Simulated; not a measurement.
# GaBN (doublet): r2SCANh, wB97M-V over a scan of the distance N2–Ga3, cc-pVDZ

Aim: run GaBN (doublet) with these functionals over a scan of the distance N2–Ga3, and hold them against the top wave-function level at the same points.

Method: cc-pVDZ, all electrons in the functionals; program: unnamed code, Gaussian basis.

The runs, in order: r2SCANh, wB97M-V, at 1.527 Å; 1.663 Å; 1.878 Å; 2.028 Å; 2.322 Å; 2.650 Å; 2.971 Å; 3.555 Å; 4.116 Å; 5.173 Å; 6.341 Å (not every functional at every point).

30 further runs of the same task are left out: 1 for a known fault of the program, 1 for a mislabelled method, 25 that didn't finish, 3 set aside as unsound or not needed.

## Step 1: The system

The geometry derives from a PBE0/def2-TZVP stationary point (not a proven minimum). One bond is set to the value named and the two fragments are kept rigid. No spin-orbit coupling is included. The filled d shell of Ga may be among the frozen orbitals whatever the setting's name suggests; the logs give the count.

3 atoms, charge 0, spin multiplicity 2.

Atoms are counted from 1 here; the program's logs count them from 0.

Bond lengths: B1–N2 1.262 Å, N2–Ga3 1.878 Å. Angles: B1–N2–Ga3 180.0°.

No dispersion term is added; wB97M-V holds VV10 nonlocal correlation.

The geometry shown and the zero of energy belong to the point 1.878 Å. The yardstick, UCCSDT(Q), and other wave-function levels (R restricted, U unrestricted, valence and pair active spaces) come from earlier runs.

## Step 2: r2SCANh, 1.527 Å

File in.yaml:

```yaml
crystal:
  periodic: [false, false, false]
  atoms:
    - {symbol: B, position_ang: [0.000000, 0.000000, -1.350333]}
    - {symbol: N, position_ang: [0.000000, 0.000000, -0.088333]}
    - {symbol: Ga, position_ang: [0.000000, 0.000000, 1.438667]}
basis:
  gaussian: {orbitals: cc-pVDZ}
magnetization: {spin_polarized: true, initial_magnetization: 1}
hamiltonian: {xc: {name: r2SCANh}}
```

Started as:

```console
$ dft run in.yaml --threads 1 --pin off --events-out ev --progress --plain --max-ram 2393MiB
```

Log:

```text
Functional definition: r2SCANh
  name "r2SCANh"
  cite "Bursch, Neugebauer, Ehlert & Grimme, J. Chem. Phys. 156, 134105 (2022) doi:10.1063/5.0086040"
  cite "Furness, Kaplan, Ning, Perdew & Sun, J. Phys. Chem. Lett. 11, 8208 (2020) doi:10.1021/acs.jpclett.0c02405"
  cite "Furness, Kaplan, Ning, Perdew & Sun, J. Phys. Chem. Lett. 11, 9248 (2020) doi:10.1021/acs.jpclett.0c03077"
  parent r2scan
  parameter a = 0.1
  parameter k0 = 0.174
  parameter k1 = 0.065
  parameter a1 = 4.9479
  exchange = (1 - a)*r2scan_x(k0 = k0, k1 = k1, a1 = a1) + a*exact_x
  correlation = r2scan_c
598 factors; integrals over basis functions are off by at most 1.2e-3 eV
mean field evaluation 1: about -54526.1246 eV, gradient 4.8e1 eV
mean field evaluation 2: about -54432.3831 eV, gradient 1.2e2 eV
mean field evaluation 4: about -54532.7186 eV, gradient 2.5e1 eV
mean field evaluation 8: about -54537.8395 eV, gradient 5.2e-1 eV
mean field evaluation 16: about -54537.8567 eV, gradient 5.6e-4 eV
mean field -54537.85666011 eV, -2004.2292651721 hartree, gradient 3.2e-5 eV, S^2 0.761259; 2 other end points of the search recorded, 0 dependent functions left out
reference -54537.85667082 eV, -2004.2292655655 hartree; 22, 21 occupied and 33, 34 virtual orbitals, 598 factors
Total energy: -54537.85667082 eV, -2004.2292655655 hartree
```

Wall time 6 s (1 thread of Arm Neoverse V1, shared host).

From the report: ⟨S²⟩ of the determinant 0.761 (pure doublet: 0.75).

## Step 3: r2SCANh, 1.663 Å

File in.yaml:

```yaml
crystal:
  periodic: [false, false, false]
  atoms:
    - {symbol: B, position_ang: [0.000000, 0.000000, 1.395667]}
    - {symbol: N, position_ang: [0.000000, 0.000000, 0.133667]}
    - {symbol: Ga, position_ang: [0.000000, 0.000000, -1.529333]}
basis:
  gaussian: {orbitals: cc-pVDZ}
magnetization: {spin_polarized: true, initial_magnetization: 1}
hamiltonian: {xc: {name: r2SCANh}}
```

Same command.

Log, shortened:

```text
Functional definition: r2SCANh
  name "r2SCANh"
  cite "Bursch, Neugebauer, Ehlert & Grimme, J. Chem. Phys. 156, 134105 (2022) doi:10.1063/5.0086040"
  cite "Furness, Kaplan, Ning, Perdew & Sun, J. Phys. Chem. Lett. 11, 8208 (2020) doi:10.1021/acs.jpclett.0c02405"
  cite "Furness, Kaplan, Ning, Perdew & Sun, J. Phys. Chem. Lett. 11, 9248 (2020) doi:10.1021/acs.jpclett.0c03077"
  parent r2scan
[...]
596 factors; integrals over basis functions are off by at most 1.2e-3 eV
[...]
mean field -54539.23959952 eV, -2004.2800872580 hartree, gradient 5.9e-5 eV, S^2 0.765250; 0 other end points of the search recorded, 0 dependent functions left out
reference -54539.23961044 eV, -2004.2800876593 hartree; 22, 21 occupied and 33, 34 virtual orbitals, 596 factors
Total energy: -54539.23961044 eV, -2004.2800876593 hartree
```

Run time: 4.7 s. Hardware: 1 thread of Arm Neoverse V1, shared host.

From the report: ⟨S²⟩ of the determinant 0.765 (pure doublet: 0.75).

## Step 4: r2SCANh, 1.878 Å

File in.yaml:

```yaml
crystal:
  periodic: [false, false, false]
  atoms:
    - {symbol: B, position_ang: [0.000000, 0.000000, -1.467200]}
    - {symbol: N, position_ang: [0.000000, 0.000000, -0.205200]}
    - {symbol: Ga, position_ang: [0.000000, 0.000000, 1.672400]}
basis:
  gaussian: {orbitals: cc-pVDZ}
magnetization: {spin_polarized: true, initial_magnetization: 1}
hamiltonian: {xc: {name: r2SCANh}}
```

Launched as before.

Log, shortened:

```text
Functional definition: r2SCANh
  name "r2SCANh"
  cite "Bursch, Neugebauer, Ehlert & Grimme, J. Chem. Phys. 156, 134105 (2022) doi:10.1063/5.0086040"
  cite "Furness, Kaplan, Ning, Perdew & Sun, J. Phys. Chem. Lett. 11, 8208 (2020) doi:10.1021/acs.jpclett.0c02405"
  cite "Furness, Kaplan, Ning, Perdew & Sun, J. Phys. Chem. Lett. 11, 9248 (2020) doi:10.1021/acs.jpclett.0c03077"
  parent r2scan
[...]
593 factors; integrals over basis functions are off by at most 1.2e-3 eV
[...]
mean field -54539.83300126 eV, -2004.3018943699 hartree, gradient 7.1e-5 eV, S^2 0.770173; 0 other end points of the search recorded, 0 dependent functions left out
reference -54539.83301251 eV, -2004.3018947831 hartree; 22, 21 occupied and 33, 34 virtual orbitals, 593 factors
Total energy: -54539.83301251 eV, -2004.3018947831 hartree
```

Wall time 4.8 s (1 thread of Arm Neoverse V1, shared host).

From the report: ⟨S²⟩ of the determinant 0.770 (pure doublet: 0.75).

## Step 5: r2SCANh, 2.028 Å

File in.yaml:

```yaml
crystal:
  periodic: [false, false, false]
  atoms:
    - {symbol: B, position_ang: [0.000000, 0.000000, 1.517333]}
    - {symbol: N, position_ang: [0.000000, 0.000000, 0.255333]}
    - {symbol: Ga, position_ang: [0.000000, 0.000000, -1.772667]}
basis:
  gaussian: {orbitals: cc-pVDZ}
magnetization: {spin_polarized: true, initial_magnetization: 1}
hamiltonian: {xc: {name: r2SCANh}}
```

Launched as before.

Log, shortened:

```text
Functional definition: r2SCANh
  name "r2SCANh"
  cite "Bursch, Neugebauer, Ehlert & Grimme, J. Chem. Phys. 156, 134105 (2022) doi:10.1063/5.0086040"
  cite "Furness, Kaplan, Ning, Perdew & Sun, J. Phys. Chem. Lett. 11, 8208 (2020) doi:10.1021/acs.jpclett.0c02405"
  cite "Furness, Kaplan, Ning, Perdew & Sun, J. Phys. Chem. Lett. 11, 9248 (2020) doi:10.1021/acs.jpclett.0c03077"
  parent r2scan
[...]
593 factors; integrals over basis functions are off by at most 1.2e-3 eV
[...]
mean field -54539.69885372 eV, -2004.2969645387 hartree, gradient 6.2e-5 eV, S^2 0.772635; 0 other end points of the search recorded, 0 dependent functions left out
reference -54539.69886519 eV, -2004.2969649600 hartree; 22, 21 occupied and 33, 34 virtual orbitals, 593 factors
Total energy: -54539.69886519 eV, -2004.2969649600 hartree
```

It took 4.9 s on 1 thread of Arm Neoverse V1, shared host.

From the report: ⟨S²⟩ of the determinant 0.773 (pure doublet: 0.75).

From 1.878 Å: +3.1 kcal/mol.

## Step 6: r2SCANh, 2.322 Å

File in.yaml:

```yaml
crystal:
  periodic: [false, false, false]
  atoms:
    - {symbol: B, position_ang: [0.000000, 0.000000, -1.615333]}
    - {symbol: N, position_ang: [0.000000, 0.000000, -0.353333]}
    - {symbol: Ga, position_ang: [0.000000, 0.000000, 1.968667]}
basis:
  gaussian: {orbitals: cc-pVDZ}
magnetization: {spin_polarized: true, initial_magnetization: 1}
hamiltonian: {xc: {name: r2SCANh}}
```

Same command.

Log, shortened:

```text
Functional definition: r2SCANh
  name "r2SCANh"
  cite "Bursch, Neugebauer, Ehlert & Grimme, J. Chem. Phys. 156, 134105 (2022) doi:10.1063/5.0086040"
  cite "Furness, Kaplan, Ning, Perdew & Sun, J. Phys. Chem. Lett. 11, 8208 (2020) doi:10.1021/acs.jpclett.0c02405"
  cite "Furness, Kaplan, Ning, Perdew & Sun, J. Phys. Chem. Lett. 11, 9248 (2020) doi:10.1021/acs.jpclett.0c03077"
  parent r2scan
[...]
593 factors; integrals over basis functions are off by at most 1.2e-3 eV
[...]
mean field -54538.97235423 eV, -2004.2702661746 hartree, gradient 4.9e-5 eV, S^2 0.776114; 0 other end points of the search recorded, 0 dependent functions left out
reference -54538.97236610 eV, -2004.2702666109 hartree; 22, 21 occupied and 33, 34 virtual orbitals, 593 factors
Total energy: -54538.97236610 eV, -2004.2702666109 hartree
```

It took 4.7 s on 1 thread of Arm Neoverse V1, shared host.

From the report: ⟨S²⟩ of the determinant 0.776 (pure doublet: 0.75).

From 1.878 Å: +19.8 kcal/mol.

## Step 7: r2SCANh, 2.650 Å

File in.yaml:

```yaml
crystal:
  periodic: [false, false, false]
  atoms:
    - {symbol: B, position_ang: [0.000000, 0.000000, -1.724667]}
    - {symbol: N, position_ang: [0.000000, 0.000000, -0.462667]}
    - {symbol: Ga, position_ang: [0.000000, 0.000000, 2.187333]}
basis:
  gaussian: {orbitals: cc-pVDZ}
magnetization: {spin_polarized: true, initial_magnetization: 1}
hamiltonian: {xc: {name: r2SCANh}}
```

Launched as before.

Log, shortened:

```text
Functional definition: r2SCANh
  name "r2SCANh"
  cite "Bursch, Neugebauer, Ehlert & Grimme, J. Chem. Phys. 156, 134105 (2022) doi:10.1063/5.0086040"
  cite "Furness, Kaplan, Ning, Perdew & Sun, J. Phys. Chem. Lett. 11, 8208 (2020) doi:10.1021/acs.jpclett.0c02405"
  cite "Furness, Kaplan, Ning, Perdew & Sun, J. Phys. Chem. Lett. 11, 9248 (2020) doi:10.1021/acs.jpclett.0c03077"
  parent r2scan
[...]
593 factors; integrals over basis functions are off by at most 1.2e-3 eV
[...]
mean field -54538.01748598 eV, -2004.2351754137 hartree, gradient 4.6e-5 eV, S^2 0.779204; 0 other end points of the search recorded, 0 dependent functions left out
reference -54538.01749826 eV, -2004.2351758650 hartree; 22, 21 occupied and 33, 34 virtual orbitals, 593 factors
Total energy: -54538.01749826 eV, -2004.2351758650 hartree
```

Wall time 5.5 s (1 thread of Arm Neoverse V1, shared host).

From the report: ⟨S²⟩ of the determinant 0.779 (pure doublet: 0.75).

From 1.878 Å: +41.9 kcal/mol.

## Step 8: r2SCANh, 2.971 Å

File in.yaml:

```yaml
crystal:
  periodic: [false, false, false]
  atoms:
    - {symbol: B, position_ang: [0.000000, 0.000000, -1.831667]}
    - {symbol: N, position_ang: [0.000000, 0.000000, -0.569667]}
    - {symbol: Ga, position_ang: [0.000000, 0.000000, 2.401333]}
basis:
  gaussian: {orbitals: cc-pVDZ}
magnetization: {spin_polarized: true, initial_magnetization: 1}
hamiltonian: {xc: {name: r2SCANh}}
```

Launched as before.

Log, shortened:

```text
Functional definition: r2SCANh
  name "r2SCANh"
  cite "Bursch, Neugebauer, Ehlert & Grimme, J. Chem. Phys. 156, 134105 (2022) doi:10.1063/5.0086040"
  cite "Furness, Kaplan, Ning, Perdew & Sun, J. Phys. Chem. Lett. 11, 8208 (2020) doi:10.1021/acs.jpclett.0c02405"
  cite "Furness, Kaplan, Ning, Perdew & Sun, J. Phys. Chem. Lett. 11, 9248 (2020) doi:10.1021/acs.jpclett.0c03077"
  parent r2scan
[...]
593 factors; integrals over basis functions are off by at most 1.2e-3 eV
[...]
mean field -54537.18758160 eV, -2004.2046769904 hartree, gradient 5.3e-5 eV, S^2 0.783645; 0 other end points of the search recorded, 0 dependent functions left out
reference -54537.18759424 eV, -2004.2046774548 hartree; 22, 21 occupied and 33, 34 virtual orbitals, 593 factors
Total energy: -54537.18759424 eV, -2004.2046774548 hartree
```

Run time: 4.9 s. Hardware: 1 thread of Arm Neoverse V1, shared host.

From the report: ⟨S²⟩ of the determinant 0.784 (pure doublet: 0.75).

From 1.878 Å: +61.0 kcal/mol.

## Step 9: r2SCANh, 3.555 Å

File in.yaml:

```yaml
crystal:
  periodic: [false, false, false]
  atoms:
    - {symbol: B, position_ang: [0.000000, 0.000000, -2.026333]}
    - {symbol: N, position_ang: [0.000000, 0.000000, -0.764333]}
    - {symbol: Ga, position_ang: [0.000000, 0.000000, 2.790667]}
basis:
  gaussian: {orbitals: cc-pVDZ}
magnetization: {spin_polarized: true, initial_magnetization: 1}
hamiltonian: {xc: {name: r2SCANh}}
```

Same command.

Log, shortened:

```text
Functional definition: r2SCANh
  name "r2SCANh"
  cite "Bursch, Neugebauer, Ehlert & Grimme, J. Chem. Phys. 156, 134105 (2022) doi:10.1063/5.0086040"
  cite "Furness, Kaplan, Ning, Perdew & Sun, J. Phys. Chem. Lett. 11, 8208 (2020) doi:10.1021/acs.jpclett.0c02405"
  cite "Furness, Kaplan, Ning, Perdew & Sun, J. Phys. Chem. Lett. 11, 9248 (2020) doi:10.1021/acs.jpclett.0c03077"
  parent r2scan
[...]
593 factors; integrals over basis functions are off by at most 1.2e-3 eV
[...]
mean field -54536.08954714 eV, -2004.1643249681 hartree, gradient 1.4e-5 eV, S^2 0.852663; 11 other end points of the search recorded, 0 dependent functions left out
reference -54536.08956049 eV, -2004.1643254587 hartree; 22, 21 occupied and 33, 34 virtual orbitals, 593 factors
Total energy: -54536.08956049 eV, -2004.1643254587 hartree
```

Wall time 29 s (1 thread of Arm Neoverse V1, shared host).

From the report: ⟨S²⟩ of the determinant 0.853 (pure doublet: 0.75).

From 1.878 Å: +86.3 kcal/mol.

## Step 10: r2SCANh, 4.116 Å

File in.yaml:

```yaml
crystal:
  periodic: [false, false, false]
  atoms:
    - {symbol: B, position_ang: [0.000000, 0.000000, -2.213333]}
    - {symbol: N, position_ang: [0.000000, 0.000000, -0.951333]}
    - {symbol: Ga, position_ang: [0.000000, 0.000000, 3.164667]}
basis:
  gaussian: {orbitals: cc-pVDZ}
magnetization: {spin_polarized: true, initial_magnetization: 1}
hamiltonian: {xc: {name: r2SCANh}}
```

The command is unchanged.

Log, shortened:

```text
Functional definition: r2SCANh
  name "r2SCANh"
  cite "Bursch, Neugebauer, Ehlert & Grimme, J. Chem. Phys. 156, 134105 (2022) doi:10.1063/5.0086040"
  cite "Furness, Kaplan, Ning, Perdew & Sun, J. Phys. Chem. Lett. 11, 8208 (2020) doi:10.1021/acs.jpclett.0c02405"
  cite "Furness, Kaplan, Ning, Perdew & Sun, J. Phys. Chem. Lett. 11, 9248 (2020) doi:10.1021/acs.jpclett.0c03077"
  parent r2scan
[...]
593 factors; integrals over basis functions are off by at most 1.2e-3 eV
[...]
mean field -54535.56052566 eV, -2004.1448837873 hartree, gradient 2.2e-6 eV, S^2 1.236478; 27 other end points of the search recorded, 0 dependent functions left out
reference -54535.56053948 eV, -2004.1448842953 hartree; 22, 21 occupied and 33, 34 virtual orbitals, 593 factors
Total energy: -54535.56053948 eV, -2004.1448842953 hartree
```

Wall time 91 s (1 thread of Arm Neoverse V1, shared host).

From the report: ⟨S²⟩ of the determinant 1.236 (pure doublet: 0.75).

From 1.878 Å: +98.5 kcal/mol.

## Step 11: r2SCANh, 5.173 Å

File in.yaml:

```yaml
crystal:
  periodic: [false, false, false]
  atoms:
    - {symbol: B, position_ang: [0.000000, 0.000000, -2.565667]}
    - {symbol: N, position_ang: [0.000000, 0.000000, -1.303667]}
    - {symbol: Ga, position_ang: [0.000000, 0.000000, 3.869333]}
basis:
  gaussian: {orbitals: cc-pVDZ}
magnetization: {spin_polarized: true, initial_magnetization: 1}
hamiltonian: {xc: {name: r2SCANh}}
```

Same command.

Log, shortened:

```text
Functional definition: r2SCANh
  name "r2SCANh"
  cite "Bursch, Neugebauer, Ehlert & Grimme, J. Chem. Phys. 156, 134105 (2022) doi:10.1063/5.0086040"
  cite "Furness, Kaplan, Ning, Perdew & Sun, J. Phys. Chem. Lett. 11, 8208 (2020) doi:10.1021/acs.jpclett.0c02405"
  cite "Furness, Kaplan, Ning, Perdew & Sun, J. Phys. Chem. Lett. 11, 9248 (2020) doi:10.1021/acs.jpclett.0c03077"
  parent r2scan
[...]
593 factors; integrals over basis functions are off by at most 1.2e-3 eV
[...]
mean field -54535.23656564 eV, -2004.1329784764 hartree, gradient 9.8e-7 eV, S^2 1.384844; 28 other end points of the search recorded, 0 dependent functions left out
reference -54535.23658022 eV, -2004.1329790121 hartree; 22, 21 occupied and 33, 34 virtual orbitals, 593 factors
Total energy: -54535.23658022 eV, -2004.1329790121 hartree
```

Run time: 1.8 min. Hardware: 1 thread of Arm Neoverse V1, shared host.

From the report: ⟨S²⟩ of the determinant 1.385 (pure doublet: 0.75). The determinant is far from a pure spin state, so its energy mixes those of several spin states (harmless only where they are near-degenerate, as at dissociation).

From 1.878 Å: +106.0 kcal/mol.

## Step 12: r2SCANh, 6.341 Å

File in.yaml:

```yaml
crystal:
  periodic: [false, false, false]
  atoms:
    - {symbol: B, position_ang: [0.000000, 0.000000, -2.955000]}
    - {symbol: N, position_ang: [0.000000, 0.000000, -1.693000]}
    - {symbol: Ga, position_ang: [0.000000, 0.000000, 4.648000]}
basis:
  gaussian: {orbitals: cc-pVDZ}
magnetization: {spin_polarized: true, initial_magnetization: 1}
hamiltonian: {xc: {name: r2SCANh}}
```

Same command.

Log, shortened:

```text
Functional definition: r2SCANh
  name "r2SCANh"
  cite "Bursch, Neugebauer, Ehlert & Grimme, J. Chem. Phys. 156, 134105 (2022) doi:10.1063/5.0086040"
  cite "Furness, Kaplan, Ning, Perdew & Sun, J. Phys. Chem. Lett. 11, 8208 (2020) doi:10.1021/acs.jpclett.0c02405"
  cite "Furness, Kaplan, Ning, Perdew & Sun, J. Phys. Chem. Lett. 11, 9248 (2020) doi:10.1021/acs.jpclett.0c03077"
  parent r2scan
[...]
593 factors; integrals over basis functions are off by at most 1.2e-3 eV
[...]
mean field -54535.12280666 eV, -2004.1287979109 hartree, gradient 1.8e-6 eV, S^2 1.441344; 22 other end points of the search recorded, 0 dependent functions left out
reference -54535.12282269 eV, -2004.1287984998 hartree; 22, 21 occupied and 33, 34 virtual orbitals, 593 factors
Total energy: -54535.12282269 eV, -2004.1287984998 hartree
```

It took 2.1 min on 1 thread of Arm Neoverse V1, shared host.

From the report: ⟨S²⟩ of the determinant 1.441 (pure doublet: 0.75). The determinant is far from a pure spin state, so its energy mixes those of several spin states (harmless only where they are near-degenerate, as at dissociation).

From 1.878 Å: +108.6 kcal/mol.

## Step 13: wB97M-V, 1.527 Å

File in.yaml:

```yaml
crystal:
  periodic: [false, false, false]
  atoms:
    - {symbol: B, position_ang: [0.000000, 0.000000, -1.350333]}
    - {symbol: N, position_ang: [0.000000, 0.000000, -0.088333]}
    - {symbol: Ga, position_ang: [0.000000, 0.000000, 1.438667]}
basis:
  gaussian: {orbitals: cc-pVDZ}
magnetization: {spin_polarized: true, initial_magnetization: 1}
hamiltonian: {xc: {name: wB97M-V}}
output: {orbitals: {seedname: orbitals}}
```

Same command.

Log, shortened:

```text
Functional definition: wB97M-V
  name "wB97M-V"
  cite "Mardirossian & Head-Gordon, J. Chem. Phys. 144, 214110 (2016) doi:10.1063/1.4952647"
  cite "Becke, J. Chem. Phys. 107, 8554 (1997) doi:10.1063/1.475007"
  cite "Vydrov & Van Voorhis, J. Chem. Phys. 133, 244103 (2010) doi:10.1063/1.3521275"
  # Of w^i u^j: cxij and so on, Table III.
[...]
  gx(w, u) = 1 - cx + cx01*u + cx10*w
  gss(w, u) = css00 + css04*u^4 + css10*w + css20*w^2 + css43*w^4*u^3
  gos(w, u) = cos00 + cos10*w + (cos20 + cos21*u)*w^2 + (cos60 + cos61*u)*w^6
[...]
      + integral(e_c_pw_mod_opposite_spin*gos(b97_w_opposite, b97_u_opposite)) + vv10(b, c)
598 factors; integrals over basis functions are off by at most 1.2e-3 eV
156 factors; integrals over basis functions are off by at most 8.6e-6 eV
[...]
mean field -54536.37613841 eV, -2004.1748570030 hartree, gradient 2.3e-5 eV, S^2 0.758463; 0 other end points of the search recorded, 0 dependent functions left out
reference -54536.37617292 eV, -2004.1748582712 hartree; 22, 21 occupied and 33, 34 virtual orbitals, 598 factors
Total energy: -54536.37617292 eV, -2004.1748582712 hartree
```

Wall time 9 s (1 thread of Arm Neoverse V1, shared host).

From the report: ⟨S²⟩ of the determinant 0.758 (pure doublet: 0.75).

## Step 14: wB97M-V, 1.663 Å

File in.yaml:

```yaml
crystal:
  periodic: [false, false, false]
  atoms:
    - {symbol: B, position_ang: [0.000000, 0.000000, 1.395667]}
    - {symbol: N, position_ang: [0.000000, 0.000000, 0.133667]}
    - {symbol: Ga, position_ang: [0.000000, 0.000000, -1.529333]}
basis:
  gaussian: {orbitals: cc-pVDZ}
magnetization: {spin_polarized: true, initial_magnetization: 1}
hamiltonian: {xc: {name: wB97M-V}}
output: {forces: true, orbitals: {seedname: orbitals}}
```

The command is unchanged.

Log, shortened:

```text
Functional definition: wB97M-V
  name "wB97M-V"
  cite "Mardirossian & Head-Gordon, J. Chem. Phys. 144, 214110 (2016) doi:10.1063/1.4952647"
  cite "Becke, J. Chem. Phys. 107, 8554 (1997) doi:10.1063/1.475007"
  cite "Vydrov & Van Voorhis, J. Chem. Phys. 133, 244103 (2010) doi:10.1063/1.3521275"
  # Of w^i u^j: cxij and so on, Table III.
[...]
  gx(w, u) = 1 - cx + cx01*u + cx10*w
  gss(w, u) = css00 + css04*u^4 + css10*w + css20*w^2 + css43*w^4*u^3
  gos(w, u) = cos00 + cos10*w + (cos20 + cos21*u)*w^2 + (cos60 + cos61*u)*w^6
[...]
      + integral(e_c_pw_mod_opposite_spin*gos(b97_w_opposite, b97_u_opposite)) + vv10(b, c)
596 factors; integrals over basis functions are off by at most 1.2e-3 eV
156 factors; integrals over basis functions are off by at most 9.5e-6 eV
[...]
mean field -54537.81888973 eV, -2004.2278771361 hartree, gradient 2.9e-5 eV, S^2 0.759793; 0 other end points of the search recorded, 0 dependent functions left out
[...]
reference -54537.81892468 eV, -2004.2278784206 hartree; 22, 21 occupied and 33, 34 virtual orbitals, 596 factors
Total energy: -54537.81892468 eV, -2004.2278784206 hartree
Atom 0 at     0.000000     0.000000     1.395667 Å, force    -0.000000     0.000000     0.831675 eV/Å
Atom 1 at     0.000000     0.000000     0.133667 Å, force     0.000000    -0.000000     5.867972 eV/Å
Atom 2 at     0.000000     0.000000    -1.529333 Å, force     0.000000    -0.000000    -6.699648 eV/Å
Dipole moment:     0.000000     0.000000     0.342901 e Å
```

Wall time 11 s (1 thread of Arm Neoverse V1, shared host).

From the report: ⟨S²⟩ of the determinant 0.760 (pure doublet: 0.75).

(Part 1 of 2 ends here.)
